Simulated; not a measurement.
**ClFH4OSi2: single points with varied inputs**

How do the results and run time of ClFH4OSi2 respond when the settings are drawn wide?

Method: the settings change from run to run; program: unnamed code, Gaussian basis.

**1. The relaxed structure**

The geometry comes from an earlier relaxation with PBE0-D4 in a triple-zeta def2 set; it is a stationary point, not always the lowest conformer.

SMILES `F[SiH](Cl)O[SiH3]`, 9 atoms, charge 0, spin multiplicity 1.

Atoms are counted from 1 here; the program's logs count them from 0.

Bond lengths: F1–Si2 1.584 Å, Si2–Cl3 2.036 Å, Si2–O4 1.603 Å, Si2–H6 1.466 Å, O4–Si5 1.647 Å, Si5–H7 1.481 Å, Si5–H8 1.483 Å, Si5–H9 1.483 Å. Angles: F1–Si2–Cl3 107.3°, F1–Si2–O4 109.6°, F1–Si2–H6 108.7°, Cl3–Si2–O4 110.5°, Cl3–Si2–H6 110.1°, O4–Si2–H6 110.6°, Si2–O4–Si5 149.6°, O4–Si5–H7 107.4°, O4–Si5–H8 109.5°, O4–Si5–H9 109.5°, H7–Si5–H8 110.2°, H7–Si5–H9 110.3°, H8–Si5–H9 110.0°.

**2. wB97X-V/aug-cc-pVDZ**

Options: high accuracy, the search for lower states set to full.

Input file in.yaml:

```yaml
crystal:
  periodic: [false, false, false]
  atoms:
    - {symbol: F, position_ang: [-2.311952, -0.644572, -0.745577]}
    - {symbol: Si, position_ang: [-1.488687, 0.120762, 0.370462]}
    - {symbol: Cl, position_ang: [-1.584963, 2.107687, -0.061392]}
    - {symbol: O, position_ang: [0.033202, -0.383446, 0.355468]}
    - {symbol: Si, position_ang: [1.553760, -0.291322, -0.271397]}
    - {symbol: H, position_ang: [-2.106244, -0.143243, 1.674087]}
    - {symbol: H, position_ang: [2.450673, -1.051112, 0.629568]}
    - {symbol: H, position_ang: [1.565738, -0.889308, -1.628219]}
    - {symbol: H, position_ang: [1.976972, 1.128355, -0.339999]}
basis:
  gaussian: {orbitals: aug-cc-pVDZ}
hamiltonian: {xc: {name: wB97X-V}}
accuracy: high
scf: {lower_state_search: full}
output: {forces: true}
```

On the command line:

```bash
$ dft run in.yaml --threads 4 --pin off --events-out ev --progress --plain --max-ram 10444MiB
```

Log, shortened:

```text
Functional definition: wB97X-V
  name "wB97X-V"
  cite "Mardirossian & Head-Gordon, Phys. Chem. Chem. Phys. 16, 9904 (2014) doi:10.1039/C3CP54374A"
  cite "Becke, J. Chem. Phys. 107, 8554 (1997) doi:10.1063/1.475007"
  cite "Vydrov & Van Voorhis, J. Chem. Phys. 133, 244103 (2010) doi:10.1063/1.3521275"
[...]
      + integral(e_c_pw_opposite_spin*poly(b97_u_opposite, cos0, cos1)) + vv10(b, c)
3323 factors; integrals over basis functions are off by at most 4.0e-9 eV
685 factors; integrals over basis functions are off by at most 2.3e-9 eV
[...]
mean field -33106.57630153 eV, -1216.6442386379 hartree, gradient 2.2e-8 eV, S^2 0.000000; 0 other end points of the search recorded, 0 dependent functions left out
[...]
reference -33106.57630100 eV, -1216.6442386182 hartree; 33, 33 occupied and 130, 130 virtual orbitals, 3323 factors
Total energy: -33106.57630100 eV, -1216.6442386182 hartree
Atom 0 at    -2.311952    -0.644572    -0.745577 Å, force    -0.896784    -0.829339    -1.257420 eV/Å
Atom 1 at    -1.488687     0.120762     0.370462 Å, force    -0.412720     0.752307     1.254141 eV/Å
Atom 2 at    -1.584963     2.107687    -0.061392 Å, force    -0.038921     0.611495    -0.149478 eV/Å
Atom 3 at     0.033202    -0.383446     0.355468 Å, force     0.078130    -0.633061     0.586605 eV/Å
Atom 4 at     1.553760    -0.291322    -0.271397 Å, force     1.242741     0.107719    -0.556088 eV/Å
Atom 5 at    -2.106244    -0.143243     1.674087 Å, force    -0.087327    -0.020637     0.163914 eV/Å
Atom 6 at     2.450673    -1.051112     0.629568 Å, force     0.089363    -0.092903     0.119487 eV/Å
Atom 7 at     1.565738    -0.889308    -1.628219 Å, force    -0.013920    -0.079766    -0.161772 eV/Å
Atom 8 at     1.976972     1.128355    -0.339999 Å, force     0.039436     0.184186     0.000610 eV/Å
Dipole moment:     0.255134    -0.073883     0.161070 e Å
```

Run time: 42 s. Hardware: 4 threads of Arm Neoverse V2, shared host; peak memory 1.3 GiB.

Largest force 1.753 eV/Å, dipole 1.49 D.

**3. BHLYP/def2-mTZVP**

Options: D3(BJ) with three-body dispersion.

Edit in.yaml of step 2 so:

```diff
@@ -13,6 +13,4 @@
 basis:
-  gaussian: {orbitals: aug-cc-pVDZ}
-hamiltonian: {xc: {name: wB97X-V}}
-accuracy: high
-scf: {lower_state_search: full}
+  gaussian: {orbitals: def2-mTZVP}
+hamiltonian: {xc: {name: BHLYP}, dispersion: d3bjatm}
 output: {forces: true}
```

Same command.

Log, shortened:

```text
Functional definition: BHLYP
  name "BHLYP"
  cite "Becke, J. Chem. Phys. 98, 1372 (1993) doi:10.1063/1.464304"
  cite "Becke, Phys. Rev. A 38, 3098 (1988) doi:10.1103/PhysRevA.38.3098"
  cite "Lee, Yang & Parr, Phys. Rev. B 37, 785 (1988) doi:10.1103/PhysRevB.37.785"
[...]
1051 factors; integrals over basis functions are off by at most 1.0e-3 eV
[...]
mean field -33113.01314815 eV, -1216.8807883881 hartree, gradient 2.1e-5 eV, S^2 0.000000; 0 other end points of the search recorded, 0 dependent functions left out
[...]
reference -33113.01334512 eV, -1216.8807956267 hartree; 33, 33 occupied and 88, 88 virtual orbitals, 1051 factors
Total energy: -33113.34315107 eV, -1216.8929157717 hartree
Atom 0 at    -2.311952    -0.644572    -0.745577 Å, force     0.085540     0.083893     0.092852 eV/Å
Atom 1 at    -1.488687     0.120762     0.370462 Å, force     0.052244    -0.386060     0.291402 eV/Å
Atom 2 at    -1.584963     2.107687    -0.061392 Å, force     0.003081     0.118560    -0.039835 eV/Å
Atom 3 at     0.033202    -0.383446     0.355468 Å, force    -0.149415     0.118253    -0.076224 eV/Å
Atom 4 at     1.553760    -0.291322    -0.271397 Å, force     0.133490    -0.005610    -0.045055 eV/Å
Atom 5 at    -2.106244    -0.143243     1.674087 Å, force     0.124133     0.075877    -0.314518 eV/Å
Atom 6 at     2.450673    -1.051112     0.629568 Å, force    -0.164973     0.144550    -0.172329 eV/Å
Atom 7 at     1.565738    -0.889308    -1.628219 Å, force    -0.001654     0.113968     0.250159 eV/Å
Atom 8 at     1.976972     1.128355    -0.339999 Å, force    -0.082446    -0.263432     0.013546 eV/Å
Dipole moment:     0.275955    -0.079342     0.179616 e Å
```

Wall time 1.5 s (4 threads of Arm Neoverse V2, shared host); peak memory 0.25 GiB.

Largest force 0.487 eV/Å, dipole 1.63 D.

**4. r2SCAN50/def2-TZVPP**

Set apart from the defaults: a grid of angular degree 23.

Edit in.yaml of step 3 so:

```diff
@@ -13,4 +13,4 @@
 basis:
-  gaussian: {orbitals: def2-mTZVP}
-hamiltonian: {xc: {name: BHLYP}, dispersion: d3bjatm}
+  gaussian: {orbitals: def2-TZVPP, final_grid: {core_spheres: 8, valence_spheres: 7, degree: 23}}
+hamiltonian: {xc: {name: r2SCAN50}}
 output: {forces: true}
```

The command is unchanged.

Log, shortened:

```text
Functional definition: r2SCAN50
  name "r2SCAN50"
  cite "Bursch, Neugebauer, Ehlert & Grimme, J. Chem. Phys. 156, 134105 (2022) doi:10.1063/5.0086040"
  cite "Furness, Kaplan, Ning, Perdew & Sun, J. Phys. Chem. Lett. 11, 8208 (2020) doi:10.1021/acs.jpclett.0c02405"
  cite "Furness, Kaplan, Ning, Perdew & Sun, J. Phys. Chem. Lett. 11, 9248 (2020) doi:10.1021/acs.jpclett.0c03077"
  parent r2scan
[...]
1552 factors; their error is unknown
[...]
mean field -33109.83367167 eV, -1216.7639447826 hartree, gradient 2.0e-5 eV, S^2 0.000000; 0 other end points of the search recorded, 0 dependent functions left out
[...]
reference -33109.83367858 eV, -1216.7639450364 hartree; 33, 33 occupied and 211, 211 virtual orbitals, 1552 factors
Total energy: -33109.83367858 eV, -1216.7639450364 hartree
Atom 0 at    -2.311952    -0.644572    -0.745577 Å, force     0.423520     0.386181     0.533381 eV/Å
Atom 1 at    -1.488687     0.120762     0.370462 Å, force     0.115941    -0.343037    -0.292634 eV/Å
Atom 2 at    -1.584963     2.107687    -0.061392 Å, force     0.016909    -0.327972     0.055451 eV/Å
Atom 3 at     0.033202    -0.383446     0.355468 Å, force    -0.148395     0.262174    -0.249359 eV/Å
Atom 4 at     1.553760    -0.291322    -0.271397 Å, force    -0.282514    -0.036826     0.132715 eV/Å
Atom 5 at    -2.106244    -0.143243     1.674087 Å, force     0.108684     0.062292    -0.266002 eV/Å
Atom 6 at     2.450673    -1.051112     0.629568 Å, force    -0.150104     0.134035    -0.159802 eV/Å
Atom 7 at     1.565738    -0.889308    -1.628219 Å, force    -0.004675     0.105082     0.233178 eV/Å
Atom 8 at     1.976972     1.128355    -0.339999 Å, force    -0.079365    -0.241930     0.013072 eV/Å
Dipole moment:     0.251093    -0.054655     0.158596 e Å
```

It took 4 s on 4 threads of Arm Neoverse V2, shared host; peak memory 0.76 GiB.

Largest force 0.783 eV/Å, dipole 1.45 D.

**5. RPA/def2-TZVPD**

This run has charge +1, multiplicity 2, correlated electrons set to outside_noble_gas, high accuracy.

Edit in.yaml of step 4 so:

```diff
@@ -13,4 +13,7 @@
 basis:
-  gaussian: {orbitals: def2-TZVPP, final_grid: {core_spheres: 8, valence_spheres: 7, degree: 23}}
-hamiltonian: {xc: {name: r2SCAN50}}
-output: {forces: true}
+  gaussian: {orbitals: def2-TZVPD}
+total_charge: 1
+magnetization: {spin_polarized: true, initial_magnetization: 1}
+hamiltonian: {xc: {name: HF}}
+correlation: {method: rpa, electrons: outside_noble_gas}
+accuracy: high
```

Launched as before.

Log, shortened:

```text
Functional definition: HF
  name "HF"
  cite "Fock, Z. Phys. 61, 126 (1930) doi:10.1007/BF01340294"
  parent pbe
[...]
4034 factors; integrals over basis functions are off by at most 4.1e-9 eV
[...]
mean field -33032.71198682 eV, -1213.9297751391 hartree, gradient 1.7e-8 eV, S^2 0.761500; 13 other end points of the search recorded, 0 dependent functions left out
17 core orbitals not correlated: weight in the atoms' cores, before any rotation towards them, 1.000 or more for the frozen orbitals, at most 0.000 for the correlated occupied ones
reference -33032.71198682 eV, -1213.9297751391 hartree; 16, 15 occupied and 215, 216 virtual orbitals, 4034 factors
Total energy: -33060.90486868 eV, -1214.9658444378 hartree
```

Run time: 99 s. Hardware: 4 threads of Arm Neoverse V2, shared host; peak memory 2.2 GiB.

⟨S²⟩ 0.762.

**6. B97/cc-pVDZ**

Options: multiplicity 3, restricted open-shell orbitals, the search for lower states set to off.

Edit in.yaml of step 5 so:

```diff
@@ -13,7 +13,5 @@
 basis:
-  gaussian: {orbitals: def2-TZVPD}
-total_charge: 1
-magnetization: {spin_polarized: true, initial_magnetization: 1}
-hamiltonian: {xc: {name: HF}}
-correlation: {method: rpa, electrons: outside_noble_gas}
-accuracy: high
+  gaussian: {orbitals: cc-pVDZ}
+magnetization: {spin_polarized: false, initial_magnetization: 2}
+hamiltonian: {xc: {name: B97}}
+scf: {lower_state_search: off}
```

Same command.

Log, shortened:

```text
Functional definition: B97
  name "B97"
  cite "Becke, J. Chem. Phys. 107, 8554 (1997) doi:10.1063/1.475007"
[...]
      + integral(e_c_pw_opposite_spin*poly(b97_u_opposite, cos0, cos1, cos2))
[...]
989 factors; integrals over basis functions are off by at most 1.1e-3 eV
[...]
mean field -33098.63169930 eV, -1216.3522798911 hartree, gradient 3.4e-6 eV, S^2 2.000000; 0 other end points of the search recorded, 0 dependent functions left out
reference -33098.63172805 eV, -1216.3522809476 hartree; 34, 32 occupied and 68, 70 virtual orbitals, 989 factors
Total energy: -33098.63172805 eV, -1216.3522809476 hartree
Checks for a lower state left out: stability, starts, cluster_reference, orbital_swaps, neighbouring_geometries, increment
```

Run time: 6 s. Hardware: 4 threads of Arm Neoverse V2, shared host.

**7. RPA/def2-mTZVPP**

Options: the search for lower states set to light.

Edit in.yaml of step 6 so:

```diff
@@ -13,5 +13,5 @@
 basis:
-  gaussian: {orbitals: cc-pVDZ}
-magnetization: {spin_polarized: false, initial_magnetization: 2}
-hamiltonian: {xc: {name: B97}}
-scf: {lower_state_search: off}
+  gaussian: {orbitals: def2-mTZVPP}
+hamiltonian: {xc: {name: r2SCAN}}
+correlation: {method: rpa}
+scf: {lower_state_search: light}
```

Same command.

Log, shortened:

```text
Functional definition: r2SCAN
  name "r2SCAN"
  cite "Furness, Kaplan, Ning, Perdew & Sun, J. Phys. Chem. Lett. 11, 8208 (2020) doi:10.1021/acs.jpclett.0c02405"
  cite "Furness, Kaplan, Ning, Perdew & Sun, J. Phys. Chem. Lett. 11, 9248 (2020) doi:10.1021/acs.jpclett.0c03077"
  parent r2scan
[...]
1358 factors; integrals over basis functions are off by at most 1.5e-3 eV
[...]
mean field -33110.78922069 eV, -1216.7990605613 hartree, gradient 3.2e-6 eV, S^2 0.000000; 0 other end points of the search recorded, 0 dependent functions left out
17 core orbitals not correlated: weight in the atoms' cores, before any rotation towards them, 1.000 or more for the frozen orbitals, at most 0.000 for the correlated occupied ones
reference -33042.30213240 eV, -1214.2822064888 hartree; 16, 16 occupied and 116, 116 virtual orbitals, 1358 factors
Total energy: -33074.55039352 eV, -1215.4673082264 hartree
```

Wall time 4.6 s (4 threads of Arm Neoverse V2, shared host); peak memory 0.34 GiB.

**8. MP2/def2-mTZVP**

This run has charge -1, multiplicity 2, atoms shaken by 0.15 Å.

Input file in.yaml:

```yaml
crystal:
  periodic: [false, false, false]
  atoms:
    - {symbol: F, position_ang: [-2.297879, -0.396409, -0.836369]}
    - {symbol: Si, position_ang: [-1.404787, 0.178765, 0.401976]}
    - {symbol: Cl, position_ang: [-1.650227, 1.922450, -0.156279]}
    - {symbol: O, position_ang: [0.063561, -0.366864, 0.513673]}
    - {symbol: Si, position_ang: [1.629467, -0.031823, 0.060525]}
    - {symbol: H, position_ang: [-2.040783, -0.159455, 1.807210]}
    - {symbol: H, position_ang: [2.394759, -1.211355, 0.529471]}
    - {symbol: H, position_ang: [1.528552, -0.829887, -1.732372]}
    - {symbol: H, position_ang: [2.179052, 1.047243, -0.377540]}
basis:
  gaussian: {orbitals: def2-mTZVP}
total_charge: -1
magnetization: {spin_polarized: true, initial_magnetization: 1}
hamiltonian: {xc: {name: HF}}
correlation: {method: mp2}
```

Same command.

Log:

```text
Functional definition: HF
  name "HF"
  cite "Fock, Z. Phys. 61, 126 (1930) doi:10.1007/BF01340294"
  parent pbe
  exchange = exact_x
  correlation = 0
1051 factors; integrals over basis functions are off by at most 8.9e-4 eV
mean field evaluation 1: about -33035.1442 eV, gradient 2.2e1 eV
mean field evaluation 2: about -33035.1970 eV, gradient 2.2e1 eV
mean field evaluation 4: about -33037.9111 eV, gradient 3.1e0 eV
mean field evaluation 8: about -33038.0442 eV, gradient 6.3e-1 eV
mean field evaluation 16: about -33038.0869 eV, gradient 1.7e-4 eV
mean field -33038.08691283 eV, -1214.1273000268 hartree, gradient 3.9e-6 eV, S^2 0.755012; 0 other end points of the search recorded, 0 dependent functions left out
17 core orbitals not correlated: weight in the atoms' cores, before any rotation towards them, 1.000 or more for the frozen orbitals, at most 0.000 for the correlated occupied ones
reference -33038.08691283 eV, -1214.1273000268 hartree; 17, 16 occupied and 87, 88 virtual orbitals, 1051 factors
second order -19.26050155 eV of doubles, -0.00000000 eV of singles
Total energy: -33057.34741438 eV, -1214.8351104037 hartree
```

Wall time 1.2 s (4 threads of Arm Neoverse V2, shared host); peak memory 0.31 GiB.

⟨S²⟩ 0.755.

**9. r2SCAN50/6-31++G****

This run has multiplicity 3, density fitting with cc-pVTZ-jkfit.

Input file in.yaml:

```yaml
crystal:
  periodic: [false, false, false]
  atoms:
    - {symbol: F, position_ang: [-2.311952, -0.644572, -0.745577]}
    - {symbol: Si, position_ang: [-1.488687, 0.120762, 0.370462]}
    - {symbol: Cl, position_ang: [-1.584963, 2.107687, -0.061392]}
    - {symbol: O, position_ang: [0.033202, -0.383446, 0.355468]}
    - {symbol: Si, position_ang: [1.553760, -0.291322, -0.271397]}
    - {symbol: H, position_ang: [-2.106244, -0.143243, 1.674087]}
    - {symbol: H, position_ang: [2.450673, -1.051112, 0.629568]}
    - {symbol: H, position_ang: [1.565738, -0.889308, -1.628219]}
    - {symbol: H, position_ang: [1.976972, 1.128355, -0.339999]}
basis:
  gaussian: {orbitals: "6-31++G**", fitting: {mean_field: cc-pVTZ-jkfit}}
magnetization: {spin_polarized: true, initial_magnetization: 2}
hamiltonian: {xc: {name: r2SCAN50}}
```

Launched as before.

Log, shortened:

```text
Functional definition: r2SCAN50
  name "r2SCAN50"
  cite "Bursch, Neugebauer, Ehlert & Grimme, J. Chem. Phys. 156, 134105 (2022) doi:10.1063/5.0086040"
  cite "Furness, Kaplan, Ning, Perdew & Sun, J. Phys. Chem. Lett. 11, 8208 (2020) doi:10.1021/acs.jpclett.0c02405"
  cite "Furness, Kaplan, Ning, Perdew & Sun, J. Phys. Chem. Lett. 11, 9248 (2020) doi:10.1021/acs.jpclett.0c03077"
  parent r2scan
[...]
641 factors; integrals over basis functions are off by at most 2.9e-1 eV
[...]
mean field -33096.50437600 eV, -1216.2741022016 hartree, gradient 4.6e-6 eV, S^2 2.007759; 6 other end points of the search recorded, 0 dependent functions left out
reference -33096.50440065 eV, -1216.2741031073 hartree; 34, 32 occupied and 97, 99 virtual orbitals, 641 factors
Total energy: -33096.50440065 eV, -1216.2741031073 hartree
```

Wall time 24 s (4 threads of Arm Neoverse V2, shared host); peak memory 0.44 GiB.

⟨S²⟩ 2.008.

**10. wB97X-V/aug-cc-pVTZ**

This run has relativity set to scalar, the search for lower states set to off.

Edit in.yaml of step 9 so:

```diff
@@ -13,4 +13,5 @@
 basis:
-  gaussian: {orbitals: "6-31++G**", fitting: {mean_field: cc-pVTZ-jkfit}}
-magnetization: {spin_polarized: true, initial_magnetization: 2}
-hamiltonian: {xc: {name: r2SCAN50}}
+  gaussian: {orbitals: aug-cc-pVTZ}
+hamiltonian: {xc: {name: wB97X-V}, pseudopotentials: {relativity: scalar}}
+scf: {lower_state_search: off}
+output: {forces: true}
```

Same command.

Log, shortened:

```text
Functional definition: wB97X-V
  name "wB97X-V"
  cite "Mardirossian & Head-Gordon, Phys. Chem. Chem. Phys. 16, 9904 (2014) doi:10.1039/C3CP54374A"
  cite "Becke, J. Chem. Phys. 107, 8554 (1997) doi:10.1063/1.475007"
  cite "Vydrov & Van Voorhis, J. Chem. Phys. 133, 244103 (2010) doi:10.1063/1.3521275"
[...]
      + integral(e_c_pw_opposite_spin*poly(b97_u_opposite, cos0, cos1)) + vv10(b, c)
[...]
1726 factors; their error is unknown
503 factors; integrals over basis functions are off by at most 2.9e-5 eV
[...]
mean field -33176.68647669 eV, -1219.2207400527 hartree, gradient 4.4e-6 eV, S^2 0.000000; 0 other end points of the search recorded, 0 dependent functions left out
[...]
reference -33176.68647326 eV, -1219.2207399264 hartree; 33, 33 occupied and 301, 301 virtual orbitals, 1726 factors
Total energy: -33176.68647326 eV, -1219.2207399264 hartree
Relativity: scalar
Atom 0 at    -2.311952    -0.644572    -0.745577 Å, force    -0.240392    -0.205341    -0.342482 eV/Å
Atom 1 at    -1.488687     0.120762     0.370462 Å, force    -0.032837     0.112676     0.433220 eV/Å
Atom 2 at    -1.584963     2.107687    -0.061392 Å, force    -0.005758     0.154691    -0.047931 eV/Å
Atom 3 at     0.033202    -0.383446     0.355468 Å, force    -0.001358    -0.094843     0.087318 eV/Å
Atom 4 at     1.553760    -0.291322    -0.271397 Å, force     0.307836     0.004745    -0.112651 eV/Å
Atom 5 at    -2.106244    -0.143243     1.674087 Å, force    -0.008768     0.018107    -0.016634 eV/Å
Atom 6 at     2.450673    -1.051112     0.629568 Å, force    -0.007538     0.013437    -0.016282 eV/Å
Atom 7 at     1.565738    -0.889308    -1.628219 Å, force    -0.002275     0.007612     0.013786 eV/Å
Atom 8 at     1.976972     1.128355    -0.339999 Å, force    -0.008910    -0.011084     0.001656 eV/Å
Dipole moment:     0.246365    -0.065455     0.153967 e Å
Checks for a lower state left out: stability, starts, cluster_reference, orbital_swaps, neighbouring_geometries, increment
```

Wall time 13 s (4 threads of Arm Neoverse V2, shared host); peak memory 1.7 GiB.

Largest force 0.466 eV/Å, dipole 1.43 D.

**11. All runs side by side**

```csv
level,charge,multiplicity,geometry,functions,energy (eV),time
wB97X-V/aug-cc-pVDZ,0,1,relaxed,163,-33106.576,42 s
BHLYP/def2-mTZVP,0,1,relaxed,121,-33113.343,1.5 s
r2SCAN50/def2-TZVPP,0,1,relaxed,244,-33109.834,4 s
RPA/def2-TZVPD,1,2,relaxed,248,-33060.905,99 s
B97/cc-pVDZ,0,3,relaxed,102,-33098.632,6 s
RPA/def2-mTZVPP,0,1,relaxed,149,-33074.550,4.6 s
MP2/def2-mTZVP,-1,2,shaken,121,-33057.347,1.2 s
r2SCAN50/6-31++G**,0,3,relaxed,131,-33096.504,24 s
wB97X-V/aug-cc-pVTZ,0,1,relaxed,334,-33176.686,13 s
```

**12. What came out**

| quantity | value |
| --- | --- |
| runs | 9 |
| quickest | MP2/def2-mTZVP, 1.2 s |
| slowest | RPA/def2-TZVPD, 99 s |
| spread of total energies, same state and geometry | 102.1 eV |
| dipole, same state and geometry | 1.43 to 1.63 D |

In words: RPA/def2-TZVPD took 79 times as long as MP2/def2-mTZVP. The jobs differ in tasks and options as well as level. Total energies at one charge and spin differ by 102 eV between levels, so only differences within one level mean anything. Some of these runs are scalar-relativistic and others not, which shifts the totals of all-electron atoms past neon by eV; core potentials, where a basis has them, take the core out of the total altogether. At the PBE0-D4/def2-TZVP geometry and in the same state, runs without warnings or point charges leave forces up to 1.75 eV/Å (wB97X-V/aug-cc-pVDZ). At that geometry and state the dipole changes by 14 % between the lowest and highest value.
